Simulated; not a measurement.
# C₂HClF₂Ge: single points with varied inputs

How do the results and run time of C₂HClF₂Ge respond when the settings are drawn wide?

The runs use an electronic-structure code, Gaussian basis; the settings change from run to run.

**1. The geometry**

The geometry comes from an earlier relaxation with PBE0-D4 in a triple-zeta def2 set; it is a stationary point, not always the lowest conformer.

SMILES `C#[C][Ge]([F])([F])[Cl]`, 7 atoms, charge 0, spin multiplicity 1.

Atoms are counted from 1 here; the program's logs count them from 0.

Bond lengths: C1–C2 1.202 Å, C1–H7 1.067 Å, C2–Ge3 1.866 Å, Ge3–F4 1.709 Å, Ge3–F5 1.709 Å, Ge3–Cl6 2.103 Å. Angles: C2–C1–H7 179.7°, C1–C2–Ge3 179.2°, C2–Ge3–F4 110.3°, C2–Ge3–F5 110.3°, C2–Ge3–Cl6 113.8°, F4–Ge3–F5 105.5°, F4–Ge3–Cl6 108.2°, F5–Ge3–Cl6 108.2°.

**2. HF/ANO-RCC-VTZP**

Set apart from the defaults: the search for lower states set to off.

in.yaml reads:

```yaml
crystal:
  periodic: [false, false, false]
  atoms:
    - {symbol: C, position_ang: [1.175890, -1.548757, 0.720148]}
    - {symbol: C, position_ang: [0.498010, -0.664102, 0.269280]}
    - {symbol: Ge, position_ang: [-0.555923, 0.719417, -0.405910]}
    - {symbol: F, position_ang: [-1.954925, 0.088023, -1.158148]}
    - {symbol: F, position_ang: [0.283220, 1.560399, -1.634859]}
    - {symbol: Cl, position_ang: [-1.162900, 2.112761, 1.047908]}
    - {symbol: H, position_ang: [1.777729, -2.335641, 1.115882]}
basis:
  gaussian: {orbitals: ANO-RCC-VTZP}
hamiltonian: {xc: {name: HF}}
scf: {lower_state_search: off}
output: {forces: true}
```

Launch:

```sh
dft run in.yaml --threads 4 --pin off --events-out ev --progress --plain --max-ram 10444MiB
```

Standard output:

```text
Functional definition: HF
  name "HF"
  cite "Fock, Z. Phys. 61, 126 (1930) doi:10.1007/BF01340294"
  parent pbe
  exchange = exact_x
  correlation = 0
these checks for a lower state are left out or cut short: stability, starts, cluster_reference, orbital_swaps, neighbouring_geometries, increment
1317 factors; integrals over basis functions are off by at most 6.4e-4 eV
mean field evaluation 1: about -77102.5303 eV, gradient 4.6e1 eV
mean field evaluation 2: about -77102.8591 eV, gradient 4.6e1 eV
mean field evaluation 4: about -77106.7644 eV, gradient 4.8e0 eV
mean field evaluation 8: about -77106.8372 eV, gradient 6.9e-1 eV
mean field -77106.83803938 eV, -2833.6240330554 hartree, gradient 9.8e-6 eV, S^2 0.000000; 0 other end points of the search recorded, 0 dependent functions left out
the calculation of the forces begins
reference -77106.83803938 eV, -2833.6240330554 hartree; 40, 40 occupied and 171, 171 virtual orbitals, 1317 factors
Total energy: -77106.83803938 eV, -2833.6240330554 hartree
Relativity: scalar
Atom 0 at     1.175890    -1.548757     0.720148 Å, force    -0.968409     1.262217    -0.649259 eV/Å
Atom 1 at     0.498010    -0.664102     0.269280 Å, force     1.188098    -1.557122     0.770134 eV/Å
Atom 2 at    -0.555923     0.719417    -0.405910 Å, force    -0.318712     0.153925    -1.020853 eV/Å
Atom 3 at    -1.954925     0.088023    -1.158148 Å, force     0.867052     0.409198     0.435668 eV/Å
Atom 4 at     0.283220     1.560399    -1.634859 Å, force    -0.544775    -0.519612     0.736432 eV/Å
Atom 5 at    -1.162900     2.112761     1.047908 Å, force     0.025085    -0.074073    -0.111139 eV/Å
Atom 6 at     1.777729    -2.335641     1.115882 Å, force    -0.248340     0.325468    -0.160983 eV/Å
Dipole moment:     0.374012    -0.420266     0.458083 e Å
Checks for a lower state left out: stability, starts, cluster_reference, orbital_swaps, neighbouring_geometries, increment
```

It took 12 s on 4 threads of Arm Neoverse V1, shared host; peak memory 0.68 GiB.

Largest force 2.105 eV/Å, dipole 3.48 D.

**3. BHLYP/def2-TZVPD**

Options: a grid of angular degree 11.

in.yaml, as its differences from that of step 2:

```diff
@@ -11,5 +11,4 @@
 basis:
-  gaussian: {orbitals: ANO-RCC-VTZP}
-hamiltonian: {xc: {name: HF}}
-scf: {lower_state_search: off}
+  gaussian: {orbitals: def2-TZVPD, final_grid: {core_spheres: 5, valence_spheres: 4, degree: 11}}
+hamiltonian: {xc: {name: BHLYP}}
 output: {forces: true}
```

Same command.

Standard output:

```text
Functional definition: BHLYP
  name "BHLYP"
  cite "Becke, J. Chem. Phys. 98, 1372 (1993) doi:10.1063/1.464304"
  cite "Becke, Phys. Rev. A 38, 3098 (1988) doi:10.1103/PhysRevA.38.3098"
  cite "Lee, Yang & Parr, Phys. Rev. B 37, 785 (1988) doi:10.1103/PhysRevB.37.785"
  parameter a = 0.5
  exchange = (1 - a)*b88_x + a*exact_x
  correlation = lyp_c
1735 factors; their error is unknown
mean field evaluation 1: about -76559.9013 eV, gradient 5.9e1 eV
mean field evaluation 2: about -76559.1299 eV, gradient 6.8e1 eV
mean field evaluation 4: about -76565.7564 eV, gradient 2.9e0 eV
mean field evaluation 8: about -76565.7785 eV, gradient 9.0e-2 eV
mean field evaluation 16: about -76566.3520 eV, gradient 2.8e-4 eV
mean field -76566.35196695 eV, -2813.7615362479 hartree, gradient 4.2e-5 eV, S^2 0.000000; 0 other end points of the search recorded, 0 dependent functions left out
the calculation of the forces begins
reference -76566.35215457 eV, -2813.7615431429 hartree; 40, 40 occupied and 223, 223 virtual orbitals, 1735 factors
Total energy: -76566.35215457 eV, -2813.7615431429 hartree
Atom 0 at     1.175890    -1.548757     0.720148 Å, force    -0.509058     0.664190    -0.339399 eV/Å
Atom 1 at     0.498010    -0.664102     0.269280 Å, force     0.686999    -0.908007     0.421817 eV/Å
Atom 2 at    -0.555923     0.719417    -0.405910 Å, force    -0.192746     0.183740    -0.337043 eV/Å
Atom 3 at    -1.954925     0.088023    -1.158148 Å, force     0.320228     0.082432     0.171402 eV/Å
Atom 4 at     0.283220     1.560399    -1.634859 Å, force    -0.136994    -0.218424     0.268893 eV/Å
Atom 5 at    -1.162900     2.112761     1.047908 Å, force     0.030470    -0.062789    -0.051133 eV/Å
Atom 6 at     1.777729    -2.335641     1.115882 Å, force    -0.198899     0.258858    -0.134538 eV/Å
Dipole moment:     0.349448    -0.394513     0.422286 e Å
```

Wall time 6 s (4 threads of Arm Neoverse V1, shared host); peak memory 0.98 GiB.

Largest force 1.214 eV/Å, dipole 3.24 D.

**4. wB97M-V/aug-pcseg-2**

Set apart from the defaults: atoms shaken by 0.15 Å.

in.yaml reads:

```yaml
crystal:
  periodic: [false, false, false]
  atoms:
    - {symbol: C, position_ang: [1.031617, -1.488831, 0.553288]}
    - {symbol: C, position_ang: [0.616766, -0.552488, 0.546047]}
    - {symbol: Ge, position_ang: [-0.325541, 0.726723, -0.376613]}
    - {symbol: F, position_ang: [-2.004774, 0.012980, -0.953748]}
    - {symbol: F, position_ang: [0.148308, 1.670725, -1.415236]}
    - {symbol: Cl, position_ang: [-1.188639, 1.735781, 1.121407]}
    - {symbol: H, position_ang: [1.987633, -2.114596, 1.032353]}
basis:
  gaussian: {orbitals: aug-pcseg-2}
hamiltonian: {xc: {name: wB97M-V}}
output: {forces: true}
```

Launched as before.

Standard output:

```text
Functional definition: wB97M-V
  name "wB97M-V"
  cite "Mardirossian & Head-Gordon, J. Chem. Phys. 144, 214110 (2016) doi:10.1063/1.4952647"
  cite "Becke, J. Chem. Phys. 107, 8554 (1997) doi:10.1063/1.475007"
  cite "Vydrov & Van Voorhis, J. Chem. Phys. 133, 244103 (2010) doi:10.1063/1.3521275"
  # Of w^i u^j: cxij and so on, Table III.
  parameter omega = 0.3/bohr
  parameter cx = 0.15
  parameter cx01 = 1.007
  parameter cx10 = 0.259
  parameter css00 = 0.443
  parameter css04 = -1.437
  parameter css10 = -4.535
  parameter css20 = -3.390
  parameter css43 = 4.278
  parameter cos00 = 1.000
  parameter cos10 = 1.358
  parameter cos20 = 2.924
  parameter cos21 = -8.812
  parameter cos60 = -1.390
  parameter cos61 = 9.142
  parameter b = 6.0
  parameter c = 0.01
  gx(w, u) = 1 - cx + cx01*u + cx10*w
  gss(w, u) = css00 + css04*u^4 + css10*w + css20*w^2 + css43*w^4*u^3
  gos(w, u) = cos00 + cos10*w + (cos20 + cos21*u)*w^2 + (cos60 + cos61*u)*w^6
  exchange = spin_sum(e_x_unif_sr(omega)*gx(b97_w, b97_u_x)) + cx*exact_x_sr(omega) + exact_x_lr(omega)
  correlation = spin_sum(e_c_pw_mod_same_spin*gss(b97_w, b97_u_same))
      + integral(e_c_pw_mod_opposite_spin*gos(b97_w_opposite, b97_u_opposite)) + vv10(b, c)
1643 factors; their error is unknown
533 factors; integrals over basis functions are off by at most 3.2e-5 eV
mean field evaluation 1: about -76550.1002 eV, gradient 7.1e1 eV
mean field evaluation 2: about -76551.3372 eV, gradient 7.1e1 eV
mean field evaluation 4: about -76559.1039 eV, gradient 3.3e0 eV
mean field evaluation 8: about -76559.1284 eV, gradient 7.7e-2 eV
mean field evaluation 16: about -76559.3034 eV, gradient 3.4e-4 eV
mean field -76559.30342375 eV, -2813.5025070630 hartree, gradient 6.2e-5 eV, S^2 0.000000; 0 other end points of the search recorded, 0 dependent functions left out
the calculation of the forces begins
reference -76559.30350581 eV, -2813.5025100786 hartree; 40, 40 occupied and 276, 276 virtual orbitals, 1643 factors
Total energy: -76559.30350581 eV, -2813.5025100786 hartree
Atom 0 at     1.031617    -1.488831     0.553288 Å, force    18.526515   -31.364350     4.135269 eV/Å
Atom 1 at     0.616766    -0.552488     0.546047 Å, force   -13.845854    29.027691    -3.015614 eV/Å
Atom 2 at    -0.325541     0.726723    -0.376613 Å, force    -7.812714    -9.818105     8.172666 eV/Å
Atom 3 at    -2.004774     0.012980    -0.953748 Å, force     3.102769     0.674534     0.212757 eV/Å
Atom 4 at     0.148308     1.670725    -1.415236 Å, force     4.861266     8.151153    -9.930822 eV/Å
Atom 5 at    -1.188639     1.735781     1.121407 Å, force    -1.277280     2.319115     2.519054 eV/Å
Atom 6 at     1.987633    -2.114596     1.032353 Å, force    -3.554701     1.009962    -2.093310 eV/Å
Dipole moment:     0.884881    -0.220850     0.099724 e Å
```

Wall time 27 s (4 threads of Arm Neoverse V1, shared host); peak memory 1.7 GiB.

Largest force 36.661 eV/Å, dipole 4.41 D.

**5. r2SCAN50/STO-3G**

Options: D4 dispersion, the search for lower states set to full.

in.yaml reads:

```yaml
crystal:
  periodic: [false, false, false]
  atoms:
    - {symbol: C, position_ang: [1.175890, -1.548757, 0.720148]}
    - {symbol: C, position_ang: [0.498010, -0.664102, 0.269280]}
    - {symbol: Ge, position_ang: [-0.555923, 0.719417, -0.405910]}
    - {symbol: F, position_ang: [-1.954925, 0.088023, -1.158148]}
    - {symbol: F, position_ang: [0.283220, 1.560399, -1.634859]}
    - {symbol: Cl, position_ang: [-1.162900, 2.112761, 1.047908]}
    - {symbol: H, position_ang: [1.777729, -2.335641, 1.115882]}
basis:
  gaussian: {orbitals: STO-3G}
hamiltonian: {xc: {name: r2SCAN50}, dispersion: d4}
scf: {lower_state_search: full}
```

Same command.

Standard output:

```text
Functional definition: r2SCAN50
  name "r2SCAN50"
  cite "Bursch, Neugebauer, Ehlert & Grimme, J. Chem. Phys. 156, 134105 (2022) doi:10.1063/5.0086040"
  cite "Furness, Kaplan, Ning, Perdew & Sun, J. Phys. Chem. Lett. 11, 8208 (2020) doi:10.1021/acs.jpclett.0c02405"
  cite "Furness, Kaplan, Ning, Perdew & Sun, J. Phys. Chem. Lett. 11, 9248 (2020) doi:10.1021/acs.jpclett.0c03077"
  parent r2scan
  parameter a = 0.5
  parameter k0 = 0.174
  parameter k1 = 0.065
  parameter a1 = 4.9479
  exchange = (1 - a)*r2scan_x(k0 = k0, k1 = k1, a1 = a1) + a*exact_x
  correlation = r2scan_c
578 factors; integrals over basis functions are off by at most 2.7e-5 eV
mean field evaluation 1: about -75671.3031 eV, gradient 2.6e1 eV
mean field evaluation 2: about -75671.2740 eV, gradient 2.6e1 eV
mean field evaluation 4: about -75674.2035 eV, gradient 6.6e0 eV
mean field evaluation 8: about -75674.3119 eV, gradient 2.6e-1 eV
mean field -75674.31219289 eV, -2780.9796791976 hartree, gradient 3.6e-5 eV, S^2 0.000000; 0 other end points of the search recorded, 0 dependent functions left out
reference -75674.31219543 eV, -2780.9796792911 hartree; 40, 40 occupied and 8, 8 virtual orbitals, 578 factors
Total energy: -75674.37397088 eV, -2780.9819494967 hartree
```

Wall time 1.3 s (4 threads of Arm Neoverse V1, shared host).

**6. PBE0/cc-pVTZ**

Options: charge -1, multiplicity 2, coordinates scaled by 0.92, D3(BJ) dispersion.

in.yaml reads:

```yaml
crystal:
  periodic: [false, false, false]
  atoms:
    - {symbol: C, position_ang: [1.081819, -1.424856, 0.662536]}
    - {symbol: C, position_ang: [0.458169, -0.610974, 0.247738]}
    - {symbol: Ge, position_ang: [-0.511449, 0.661863, -0.373437]}
    - {symbol: F, position_ang: [-1.798531, 0.080981, -1.065496]}
    - {symbol: F, position_ang: [0.260562, 1.435567, -1.504071]}
    - {symbol: Cl, position_ang: [-1.069868, 1.943740, 0.964075]}
    - {symbol: H, position_ang: [1.635511, -2.148790, 1.026611]}
basis:
  gaussian: {orbitals: cc-pVTZ}
total_charge: -1
magnetization: {spin_polarized: true, initial_magnetization: 1}
hamiltonian: {xc: {name: PBE0}, dispersion: d3bj}
```

Launched as before.

Standard output:

```text
Functional definition: PBE0
  name "PBE0"
  cite "Adamo & Barone, J. Chem. Phys. 110, 6158 (1999) doi:10.1063/1.478522"
  cite "Perdew, Burke & Ernzerhof, Phys. Rev. Lett. 77, 3865 (1996) doi:10.1103/PhysRevLett.77.3865"
  parent pbe
  parameter a = 0.25
  parameter kappa = 0.804
  parameter beta = 0.06672455060314922
  exchange = (1 - a)*pbe_x(kappa = kappa, mu = beta*pi^2/3) + a*exact_x
  correlation = pbe_c(beta = beta)
1411 factors; their error is unknown
mean field evaluation 1: about -76537.3132 eV, gradient 4.7e1 eV
mean field evaluation 2: about -76506.7390 eV, gradient 8.3e1 eV
mean field evaluation 4: about -76547.0344 eV, gradient 9.5e0 eV
mean field evaluation 8: about -76547.3656 eV, gradient 1.7e-1 eV
mean field evaluation 16: about -76547.6367 eV, gradient 2.8e-3 eV
mean field evaluation 32: about -76547.6367 eV, gradient 2.0e-5 eV
mean field -76547.63674399 eV, -2813.0737644899 hartree, gradient 5.5e-6 eV, S^2 0.753390; 4 other end points of the search recorded, 0 dependent functions left out
reference -76547.63677712 eV, -2813.0737657075 hartree; 41, 40 occupied and 170, 171 virtual orbitals, 1411 factors
Total energy: -76547.79400185 eV, -2813.0795436095 hartree
```

It took 22 s on 4 threads of Arm Neoverse V1, shared host; peak memory 1.4 GiB.

⟨S²⟩ 0.753.

[end of part 1 of 2]
